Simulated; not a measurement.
# Al2GaN3: Re on a Ga site, part 2 of 4

Aim: put Re on a Ga site into a supercell of Al2GaN3 (Cm host), relax it, and see where its spin, its levels and any extra charge sit.

DFT PBE, scalar-relativistic, plane waves, PAW. The steps go on from the part before.

**4. The neutral defect**

Contents of input.yaml:

```yaml
crystal:
  lattice:
    - [1.0e-06, -6.264317, -1.0e-06]
    - [-3.843322, -1.566079, -7.167839]
    - [7.635524, -1.566079, -7.167839]
  atoms:
    - { symbol: Al, position: [0.0969447713, 0.8612411078, 0.749810528] }
    - { symbol: Al, position: [0.3519529103, 0.3599327939, 0.2451414266] }
    - { symbol: Al, position: [0.5962700497, 0.8617725264, 0.7517982321] }
    - { symbol: Al, position: [0.8445998674, 0.3574422473, 0.2455751972] }
    - { symbol: Al, position: [0.198269197, 0.7243035435, 0.5015158854] }
    - { symbol: Al, position: [0.4454969529, 0.2227419208, -0.0023139205] }
    - { symbol: Al, position: [0.6866877845, 0.7238025783, 0.5042083073] }
    - { symbol: Al, position: [0.9454052142, 0.2237670295, -0.0029315913] }
    - { symbol: Al, position: [0.1095849553, 0.5561569632, 0.0049272] }
    - { symbol: Al, position: [0.6127564473, 0.5547284877, -0.0023264179] }
    - { symbol: Al, position: [0.3617325998, 0.0549751827, 0.5004243351] }
    - { symbol: Al, position: [0.8607943125, 0.0535877537, 0.5003338976] }
    - { symbol: Al, position: [0.0297211128, 0.3846681318, 0.4958633951] }
    - { symbol: Al, position: [0.5282038658, 0.3894432434, 0.4965403459] }
    - { symbol: Al, position: [0.2745037999, 0.8863517403, 1.0011080804] }
    - { symbol: Al, position: [0.7841767834, 0.8860566225, 1.0005224185] }
    - { symbol: Re, position: [0.0076502463, 0.68106447, 0.2860985092], spin: 0.2 }
    - { symbol: Ga, position: [0.5159416434, 0.6944434807, 0.2414527347] }
    - { symbol: Ga, position: [0.2649824585, 0.192122641, 0.747882192] }
    - { symbol: Ga, position: [0.764307692, 0.1926852391, 0.7473828553] }
    - { symbol: Ga, position: [0.1814424588, 0.037236708, 0.2445005454] }
    - { symbol: Ga, position: [0.6781711933, 0.0334905193, 0.2441722946] }
    - { symbol: Ga, position: [0.4280159115, 0.5282898697, 0.749943568] }
    - { symbol: Ga, position: [0.9313361051, 0.5308275357, 0.746716288] }
    - { symbol: "N", position: [0.0457415028, 0.7554742301, 0.066981535], spin: 0.2 }
    - { symbol: "N", position: [0.5485737526, 0.7599058338, 0.0511273283] }
    - { symbol: "N", position: [0.2978845127, 0.2590505003, 0.5548759917] }
    - { symbol: "N", position: [0.7954190252, 0.258695447, 0.5542167882] }
    - { symbol: "N", position: [0.2140727764, 0.094018757, 0.0523137581] }
    - { symbol: "N", position: [0.7147990146, 0.0932338903, 0.0520747266] }
    - { symbol: "N", position: [0.4619352197, 0.5896556375, 0.5570252968] }
    - { symbol: "N", position: [0.9640329287, 0.5944763581, 0.5467636495] }
    - { symbol: "N", position: [0.1287883716, 0.9250395434, 0.561415252] }
    - { symbol: "N", position: [0.3816672461, 0.4241082742, 0.0578569839] }
    - { symbol: "N", position: [0.6277960367, 0.9248661686, 0.5631715507] }
    - { symbol: "N", position: [0.8784268726, 0.4234783788, 0.0583971499] }
    - { symbol: "N", position: [0.2389003519, 0.7940052894, 0.3159998864], spin: 0.2 }
    - { symbol: "N", position: [0.7051488012, 0.7914039423, 0.3185554941], spin: 0.2 }
    - { symbol: "N", position: [0.4753111784, 0.2838912061, 0.8127000611] }
    - { symbol: "N", position: [0.9752658849, 0.2866342632, 0.8106077041] }
    - { symbol: "N", position: [0.1388745926, 0.6229171035, 0.8146285543] }
    - { symbol: "N", position: [0.3923620842, 0.1243549107, 0.3129750325] }
    - { symbol: "N", position: [0.6415688022, 0.6230257505, 0.8103808234] }
    - { symbol: "N", position: [0.8890904182, 0.1201821325, 0.3125662626] }
    - { symbol: "N", position: [0.0644397377, 0.4283403825, 0.3090150892], spin: 0.2 }
    - { symbol: "N", position: [0.5605804774, 0.4478708388, 0.3079855618] }
    - { symbol: "N", position: [0.3085124973, 0.9449996941, 0.8121742303] }
    - { symbol: "N", position: [0.812145756, 0.9455519263, 0.8116090562] }
magnetization:
  spin_polarized: true
basis:
  ecutwfc: 420
  fft_grid_basis: typed
kpoints:
  mp_grid: { grid: [2, 2, 1] }
hamiltonian:
  xc: pbe
  pseudopotentials: { kind: paw }
scf:
  occupations: { method: gaussian, width: 0.05 }
output:
  forces: true
  stress: false
  eigenvalues: true
  bader: true
  write_density: true
  volumetric_format: npy
  populations: true
```

Started as:

```bash
> dft run input.yaml --threads 4 --pin off --max-ram 10240MiB --backend cpu --events-out ev --progress --plain --runs-dir out
```

Output:

```text
Warning: RAYON_NUM_THREADS=4 ignored (pool sized by the plan → 4); use --threads N
[... 11 set-up lines as earlier in the session ...]
Crystal: 48 atoms, lattice volume = 515.419 Å³
Basis set: ecut = 420 eV, 10085 PW (Γ), exchange–correlation on 90×120×144 points (8 copies of the dense FFT grid, shifted against one another)
Bands: 186, of which v1, the nominal top of the filled ones, is band 137 counted from 1 (136 counted from 0)
[... 2 set-up lines as earlier in the session ...]
Magnetic group: BNS 1.1 (UNI 1), of the structure as read, at distance tolerance 8.0e-5 Å
k-points: 4
[... 10 set-up lines as earlier in the session ...]
Starting moments: Σ|m| = 1 μB on 5 of 48 sites
[... 2 set-up lines as earlier in the session ...]
SCF iter   1: F=—  HF=-55215.346764 eV  |F-HF|=—  |Δ(HF+E_count)|=         —  Δρ=6.17e-2 (↑6.17e-2 ↓6.16e-2)  dr2=8.66e1  dr2_m=7.89e-2  M=0.500 μB ∫|m|=0.528 μB  β_m=0.30  ethr=3.10e-3  ⟨swp⟩=5.8  Hψ=5688  notcnv=0  defer=133
Mixer restart at iter 1: flushing history
preconditioner: auto → Kerker (q_TF=auto, 2.456 Å⁻¹)  [metal: Δε(μ)=0.007 eV  Ē_g=15.599 eV  σ=0.050 eV  W_gap=0.08  n_scr=132 (ndim 8)  ℏωp=26.7 eV  f_vac=0.000  D(μ)=8.78/eV (n_scr^D=46)]
spin=Collinear: Kerker preconditioning applied to the charge; magnetization (m = ρ↑ − ρ↓) channel mixes plain (no charge-response kernel on spin).
SCF iter   2: F=—  HF=-55206.677256 eV  |F-HF|=—  |Δ(HF+E_count)|=    8.67e0  Δρ=3.72e-2 (↑3.66e-2 ↓3.72e-2)  dr2=3.13e1  dr2_m=3.72e-2  M=0.385 μB ∫|m|=0.405 μB  β_m=0.50  ethr=3.10e-3  ⟨swp⟩=2.0  Hψ=2653  notcnv=0  defer=340
SCF iter   3: F=—  HF=-55209.826699 eV  |F-HF|=—  |Δ(HF+E_count)|=    3.15e0  Δρ=1.51e-2 (↑1.40e-2 ↓1.51e-2)  dr2=4.16e0  dr2_m=1.84e-2  M=0.000 μB ∫|m|=0.061 μB  β_m=0.75  ethr=3.10e-3  ⟨swp⟩=2.0  Hψ=2596  notcnv=0  defer=340
SCF iter   4: F=—  HF=-55210.447161 eV  |F-HF|=—  |Δ(HF+E_count)|=   6.20e-1  Δρ=3.85e-3 (↑3.70e-3 ↓3.85e-3)  dr2=4.01e-1  dr2_m=2.42e-3  M=0.000 μB ∫|m|=0.019 μB  β_m=0.86  ethr=1.52e-3  ⟨swp⟩=2.2  Hψ=2724  notcnv=0  defer=354
SCF iter   5: F=—  HF=-55210.622348 eV  |F-HF|=—  |Δ(HF+E_count)|=   1.75e-1  Δρ=1.75e-3 (↑1.74e-3 ↓1.75e-3)  dr2=1.19e-1  dr2_m=7.02e-6  M=0.000 μB ∫|m|=0.004 μB  β_m=0.75  ethr=1.46e-4  ⟨swp⟩=2.0  Hψ=2672  notcnv=0  defer=354
preconditioner: auto → Resta (q_TF=auto, 2.456 Å⁻¹)  ε∞=4.3  [insulator: Δε(μ)=0.622 eV  Ē_g=14.742 eV  σ=0.050 eV  W_gap=1.00  n_scr=132 (ndim 8)  ℏωp=26.7 eV  f_vac=0.000  D(μ)=0.00/eV (n_scr^D=0)  ε∞_Penn≈4.3]
spin=Collinear: Resta preconditioning applied to the charge; magnetization (m = ρ↑ − ρ↓) channel mixes plain (no charge-response kernel on spin).
SCF iter   6: F=—  HF=-55210.578993 eV  |F-HF|=—  |Δ(HF+E_count)|=   4.34e-2  Δρ=8.18e-4 (↑7.68e-4 ↓8.18e-4)  dr2=1.54e-2  dr2_m=7.45e-5  M=0.000 μB ∫|m|=0.003 μB  β_m=0.74  ethr=4.32e-5  ⟨swp⟩=2.0  Hψ=2582  notcnv=0  defer=354
SCF iter   7: F=—  HF=-55210.574381 eV  |F-HF|=—  |Δ(HF+E_count)|=   4.61e-3  Δρ=2.91e-4 (↑2.90e-4 ↓2.91e-4)  dr2=2.64e-3  dr2_m=1.07e-5  M=0.000 μB ∫|m|=0.002 μB  β_m=0.84  ethr=5.60e-6  ⟨swp⟩=2.0  Hψ=2534  notcnv=0  defer=354
SCF iter   8: F=—  HF=-55210.574274 eV  |F-HF|=—  |Δ(HF+E_count)|=   1.07e-4  Δρ=1.82e-4 (↑1.81e-4 ↓1.82e-4)  dr2=6.99e-4  dr2_m=7.24e-8  M=0.000 μB ∫|m|=0.001 μB  β_m=0.75  ethr=9.63e-7  ⟨swp⟩=2.0  Hψ=2192  notcnv=0  defer=354
SCF iter   9: F=—  HF=-55210.574178 eV  |F-HF|=—  |Δ(HF+E_count)|=   9.56e-5  Δρ=4.42e-5 (↑4.42e-5 ↓4.40e-5)  dr2=4.25e-5  dr2_m=5.38e-8  M=0.000 μB ∫|m|=0.000 μB  β_m=0.79  ethr=2.55e-7  ⟨swp⟩=2.0  Hψ=2528  notcnv=0  defer=354
SCF iter  10: F=—  HF=-55210.573726 eV  |F-HF|=—  |Δ(HF+E_count)|=   4.53e-4  Δρ=1.71e-5 (↑1.69e-5 ↓1.71e-5)  dr2=5.35e-6  dr2_m=1.44e-8  M=0.000 μB ∫|m|=0.000 μB  β_m=0.79  ethr=1.55e-8  ⟨swp⟩=2.0  Hψ=2552  notcnv=0  defer=354
SCF iter  11: F=—  HF=-55210.573727 eV  |F-HF|=—  |Δ(HF+E_count)|=   9.03e-7  Δρ=6.75e-6 (↑6.73e-6 ↓6.75e-6)  dr2=7.75e-7  dr2_m=1.22e-9  M=0.000 μB ∫|m|=0.000 μB  β_m=0.79  ethr=1.95e-9  ⟨swp⟩=2.0  Hψ=2476  notcnv=0  defer=354
SCF iter  12: F=—  HF=-55210.573727 eV  |F-HF|=—  |Δ(HF+E_count)|=   1.32e-7  Δρ=2.39e-6 (↑2.39e-6 ↓2.39e-6)  dr2=1.06e-7  dr2_m=2.40e-10  M=0.000 μB ∫|m|=0.000 μB  β_m=0.75  ethr=2.83e-10  ⟨swp⟩=2.0  Hψ=2538  notcnv=0  defer=354
SCF iter  13: F=-55210.573727 eV  HF=-55210.573727 eV  |F-HF|=4.87e-9  |Δ(HF+E_count)|=   1.11e-8  Δρ=9.02e-7 (↑8.89e-7 ↓9.02e-7)  dr2=1.86e-8  dr2_m=9.55e-11  M=0.000 μB ∫|m|=0.000 μB  ethr=3.65e-11  ⟨swp⟩=13.9  Hψ=7877  notcnv=0
SCF 1 converged in 13 iterations: F = -55210.573727 eV  dr2 = 1.86e-8
WARN: the starting moments were not kept: the SCF closed with an absolute magnetisation of 5.3e-5 μB, where they sum to 1 μB in size (5 sites). That is at most 0.1 of that sum. Measured as dr2_m measures the in/out step, that magnetisation stands 3.2e-10 eV from none, at or under the dr2_threshold of 1.0e-7 eV: it is no larger than a step whose dr2_m would equal this threshold. The system may hold no moment; this SCF shows only that its start led to no more than that. To try another start: raise the starting moments (crystal.atoms[].spin, magnetization.per_species, magnetization.initial_magnetization, or on a non-collinear deck that types none of these the spinor_matrix: blocks that start its atoms; where the total moment is fixed, keep their sum and leave initial_magnetization as it is; typed ones take the place of any that the run laid by itself, positive ones on a crystal's lanthanoids without a Hubbard term where scf.initial_density.shell_occupations: [] is typed) or, if the notice of its spin-set hold's release reads "site moments contracting" or "site moments show no strong build", lengthen the hold (scf.mixing.spin_hold: { on: { confirm: 4 } }). Each may lead to a state that holds a moment. A second SCF, from the converged charge density, with the starting moments and any scf.initial_density.shell_occupations laid on it anew, would have followed, and was not run: the deck does not ask for one (magnetization.retry_lost_moments is false, the default). To let it run, set magnetization.retry_lost_moments: true and run the deck again, where that key's refused combinations let it; where memory then withholds it, that run's warning says so.
SCF converged after 13 iterations
Magnetization: 0.0000 μB (137.0000 up, 137.0000 down)
Absolute magnetization: 0.0001 μB (∫|ρ↑−ρ↓|, with the PAW one-centre terms)
Spin contamination: 0.0000 ħ² per cell (⟨S²⟩ above its minimum at these occupations)
Per-site moments (μB) at R_I (Å): [(1.8648972885118977e-9, 0.7757017598269973), (-8.540409433048724e-8, 0.768589091055641), (6.8115576276992716e-9, 0.775083947661084), (-2.5177328239147513e-9, 0.7708744256787998), (-1.1920137361385193e-8, 0.775201210726471), (-1.9236703110150856e-9, 0.771954349347334), (2.431556699100671e-8, 0.7754971771536788), (2.385943762117385e-9, 0.7781098138621144), (8.487792984122889e-8, 0.7821603223229878), (6.669877787171393e-9, 0.7806387173355498), (5.73245324709417e-9, 0.7793701499868644), (-1.4439815154994676e-9, 0.7813884897005785), (3.148676541222134e-9, 0.7800096304648905), (-4.227962033081565e-9, 0.7807882352877764), (1.0465961041519944e-7, 0.7810136963862104), (1.8914825543317205e-8, 0.781984336201416), (1.66720153585491e-7, 0.8116987992150253), (-2.0854031496392226e-7, 0.7942672147993706), (1.020284425626229e-8, 0.7958470186932938), (3.911388526325701e-9, 0.7967408915409466), (2.807881901075808e-8, 0.7951879784248466), (-2.049298944193248e-7, 0.7933372992618022), (9.41009834535237e-9, 0.7942511327432596), (2.1416007767227204e-8, 0.7939720074994275), (2.6813032027422226e-7, 0.7810136963862104), (-3.167824124138628e-8, 0.7806387173355498), (1.1164464073166142e-8, 0.7793701499868644), (7.954532377324265e-9, 0.7800096304648905), (1.5667953723985676e-9, 0.7788608189823709), (-5.0302363654200175e-8, 0.7810468369860953), (-1.6294007247788758e-8, 0.77625156747806), (-1.531828147012612e-7, 0.7856191765113468), (-2.4592404936867914e-8, 0.7815272854465302), (-2.1472326325269857e-8, 0.7815665220248473), (1.5383705888483202e-8, 0.7804169960230556), (-2.675536400374055e-8, 0.7812463165049977), (-9.644320330613905e-8, 0.775201210726471), (-7.30640601031031e-7, 0.7754971771536788), (-3.0524724334674075e-8, 0.771954349347334), (-5.2720941365817964e-9, 0.7781098138621144), (-4.042626846815806e-8, 0.7758234840521474), (6.230712988350289e-8, 0.768589091055641), (6.823953051702801e-8, 0.775083947661084), (5.528752212195056e-8, 0.7734433370014386), (-5.642670197273181e-7, 0.7706259614406467), (1.2318150999876944e-7, 0.7793095866205434), (6.303405979064093e-8, 0.7757017598269973), (-6.280918688666099e-8, 0.7758374254717519)]
Free energy (F): -55210.573727 eV
Harris-Foulkes:  -55210.573727 eV  (|F-HF|=4.87e-9)
Internal energy: -55210.573727 eV  (E = F + TS)
E sigma→0 (E₀):  -55210.573727 eV
Fermi energy:    11.303131 eV
--- Per-component energies (eV) ---
  E_band       = -45.091802
  E_kinetic    = 4962.740316
  E_local      = -22848.399000  (includes V_loc(G=0)·N_el)
  E_nonlocal   = 4306.446660
  E_hartree    = 10089.502728
  E_xc         = -2995.558623
  E_vxc        = -3047.762013  (∫ρ·V_xc dr)
  E_paw        = -33152.681107  (= ΣΔE_a)
  E_vpaw       = -3597.131025  (= ΣTr[D̂ρ^β])
  E_aug_tail   = 0.001670  (compensation charges beyond the density's cutoff)
  E_ewald      = -15572.626370
  E_smearing   = -0.000000  (= −TS)
  E_closure    = 0.000000  (closes the sum)
  Σ components = -55210.573727   (vs F -55210.573727, Δ=0.00e0)
--- Forces (eV/Å), atoms counted from 1 ---
  atom   1  Al    -0.00607415     0.00084467    -0.00037730
  atom   2  Al    -0.00470843    -0.01461518     0.00647937
  atom   3  Al     0.00407032    -0.00046318     0.00007698
  atom   4  Al    -0.00096542    -0.00496819    -0.01355370
  atom   5  Al    -0.02051025     0.01096239     0.01961394
  atom   6  Al     0.00163211     0.00090674    -0.00214893
  atom   7  Al    -0.00861658    -0.01210529     0.01077707
  atom   8  Al     0.00332891    -0.00317330    -0.00204460
  atom   9  Al     0.00335029    -0.00273434     0.02793697
  atom  10  Al    -0.00045067     0.00098297    -0.00193206
  atom  11  Al    -0.00183021    -0.00052314     0.00308872
  atom  12  Al     0.00131525     0.00047264     0.00133294
  atom  13  Al    -0.02241235    -0.00124733    -0.01347164
  atom  14  Al    -0.01064299    -0.00189576    -0.00541885
  atom  15  Al    -0.01089996    -0.01820625     0.00004530
  atom  16  Al    -0.00926217     0.02519764     0.00105356
  atom  17  Re     0.02820052     0.00153339    -0.00218031
  atom  18  Ga    -0.00018272    -0.00860052    -0.01043130
  atom  19  Ga    -0.00049874     0.00107430    -0.00133727
  atom  20  Ga    -0.00178954     0.00120638     0.00283055
  atom  21  Ga     0.00053520     0.00192732     0.01277202
  atom  22  Ga    -0.00245440     0.00458792     0.01012041
  atom  23  Ga    -0.00358849    -0.00622918     0.00070660
  atom  24  Ga    -0.00021890     0.00912292    -0.00518107
  atom  25  N      0.00395120    -0.00489232    -0.01392831
  atom  26  N     -0.02569079    -0.00368076     0.01152758
  atom  27  N      0.00525611     0.00352583    -0.00287804
  atom  28  N      0.00302848    -0.00031005    -0.00490070
  atom  29  N     -0.01474531    -0.00137191    -0.01179230
  atom  30  N     -0.01059354     0.00145846    -0.00257791
  atom  31  N      0.01954929     0.00279387     0.00906390
  atom  32  N     -0.00854125     0.00658573     0.00411357
  atom  33  N      0.01326217     0.00869716    -0.01292498
  atom  34  N     -0.00219474    -0.00070218     0.01199574
  atom  35  N      0.00136152    -0.00592316    -0.01057688
  atom  36  N     -0.00271503     0.00317443     0.01824683
  atom  37  N      0.03014206     0.00573149    -0.02066947
  atom  38  N      0.02827232    -0.01001181    -0.00844162
  atom  39  N      0.00211169     0.00141924     0.00198470
  atom  40  N     -0.01530189    -0.00323913     0.00272547
  atom  41  N     -0.00204917     0.00132904     0.00400167
  atom  42  N      0.00382234    -0.00027605     0.00594558
  atom  43  N     -0.00762282    -0.00475453     0.00755182
  atom  44  N      0.00052791    -0.00661070    -0.00037987
  atom  45  N      0.02271737     0.01711683    -0.01898259
  atom  46  N      0.01150811     0.00587237    -0.00146564
  atom  47  N      0.00269793     0.00008041    -0.00080316
  atom  48  N      0.00387006    -0.00006341    -0.00558566
  max |Σ_I F_I| component: 4.94e-5 eV/Å
--- Band table (eV; the first three rows and the last of 8) ---
[... 4 lines left out ...]
--- Löwdin populations: 48 sites ---
  site symbol       q [e]    m [muB]
     0     Al      1.8945    -0.0000
     1     Al      1.9123    -0.0000
     2     Al      1.8903     0.0000
     3     Al      1.9113     0.0000
     4     Al      1.9132    -0.0000
     5     Al      1.8826    -0.0000
     6     Al      1.9094    -0.0000
     7     Al      1.8848     0.0000
     8     Al      1.9122     0.0000
     9     Al      1.8910     0.0000
    10     Al      1.8905    -0.0000
    11     Al      1.8927    -0.0000
    12     Al      1.9189    -0.0000
    13     Al      1.8869    -0.0000
    14     Al      1.9028     0.0000
    15     Al      1.9049     0.0000
    16     Re     14.1482     0.0000
    17     Ga     12.2954    -0.0000
    18     Ga     12.2470     0.0000
    19     Ga     12.2468     0.0000
    20     Ga     12.2677     0.0000
    21     Ga     12.2738    -0.0000
    22     Ga     12.2470     0.0000
    23     Ga     12.2401    -0.0000
    24      N      5.9243     0.0000
    25      N      5.9594    -0.0000
    26      N      5.9650    -0.0000
    27      N      5.9643     0.0000
    28      N      5.9585    -0.0000
    29      N      5.9575    -0.0000
    30      N      5.9698    -0.0000
    31      N      5.9363    -0.0000
    32      N      6.0276    -0.0000
    33      N      6.0275    -0.0000
    34      N      6.0289     0.0000
    35      N      6.0290    -0.0000
    36      N      5.7431    -0.0000
    37      N      5.7403    -0.0000
    38      N      5.8236    -0.0000
    39      N      5.8162     0.0000
    40      N      5.8876    -0.0000
    41      N      5.8890     0.0000
    42      N      5.8934     0.0000
    43      N      5.8918     0.0000
    44      N      5.9063    -0.0000
    45      N      5.9600     0.0000
    46      N      5.9621     0.0000
    47      N      5.9624    -0.0000
  spilling = 0.005154 (of n_electrons = 274.000000)
--- Bader charges: 48 sites ---
  site symbol  charge [e]  shift [e]    m [muB]
     0     Al      2.4371     0.0013     0.0000
     1     Al      2.4362     0.0014     0.0000
     2     Al      2.4376     0.0013     0.0000
     3     Al      2.4350     0.0014     0.0000
     4     Al      2.4349     0.0013     0.0000
     5     Al      2.4373     0.0013     0.0000
     6     Al      2.4351     0.0013     0.0000
     7     Al      2.4358     0.0013     0.0000
     8     Al      2.4285     0.0011     0.0000
     9     Al      2.4350     0.0012     0.0000
    10     Al      2.4346     0.0012     0.0000
    11     Al      2.4343     0.0012     0.0000
    12     Al      2.4347     0.0012     0.0000
    13     Al      2.4356     0.0012     0.0000
    14     Al      2.4308     0.0012     0.0000
    15     Al      2.4310     0.0012     0.0000
    16     Re      1.2290     0.0003     0.0000
    17     Ga      1.5422     0.0128     0.0000
    18     Ga      1.5637     0.0126     0.0000
    19     Ga      1.5637     0.0125     0.0000
    20     Ga      1.5542     0.0129     0.0000
    21     Ga      1.5531     0.0131     0.0000
    22     Ga      1.5652     0.0129     0.0000
    23     Ga      1.5633     0.0121     0.0000
    24      N     -2.1689     0.0020     0.0000
    25      N     -2.2061     0.0024     0.0000
    26      N     -2.2175     0.0019     0.0000
    27      N     -2.2168     0.0019     0.0000
    28      N     -2.2095     0.0020     0.0000
    29      N     -2.2074     0.0021     0.0000
    30      N     -2.2217     0.0019     0.0000
    31      N     -2.2077     0.0013     0.0000
    32      N     -2.4308     0.0011     0.0000
    33      N     -2.4316     0.0011     0.0000
    34      N     -2.4292     0.0011     0.0000
    35      N     -2.4337     0.0012     0.0000
    36      N     -1.6940     0.0065     0.0000
    37      N     -1.6886     0.0066     0.0000
    38      N     -1.7942     0.0098     0.0000
    39      N     -1.7866     0.0098     0.0000
    40      N     -1.9908     0.0060     0.0000
    41      N     -1.9887     0.0060     0.0000
    42      N     -2.0001     0.0059     0.0000
    43      N     -1.9977     0.0059     0.0000
    44      N     -2.1330     0.0011     0.0000
    45      N     -2.2129     0.0021     0.0000
    46      N     -2.2097     0.0021     0.0000
    47      N     -2.2107     0.0021     0.0000
  estimated error of the sums over rays = 5.8e-4 e
```

It took 3 min on 4 threads of AMD EPYC 7R43 (Zen 3), shared host; peak memory 2.3 GiB.

Density of the defect cell less that of the perfect one in a lattice plane of the grid's cell (edges 8.28 and 10.59 Å, at 0.030 of the third edge), which holds Al and Re and N.

Ten even steps from '0' (-19.06 e/Å³) to '9' (4.49 e/Å³):
```
888888888888888888
888888888888888888
888888888888888888
888888888888888888
888888888888888888
888888888888888888
888888888888888888
888888888878888888
888888888888888888
888888888888888888
888888888888888888
888888888888888888
888888887788988888
888888888789998888
888888888788018888
888888888888777888
888888888888888888
888888888888888888
888888888888888888
888888888888877788
```
Columns run along the first of these edges and rows up along the second, over one cell in 18 and 20 even steps from the bottom left corner. Atoms in the plane (fractional): Al at (0.38, 0.50), Re at (0.68, 0.29), N at (0.76, 0.07).

(Continued in part 3 of 4.)
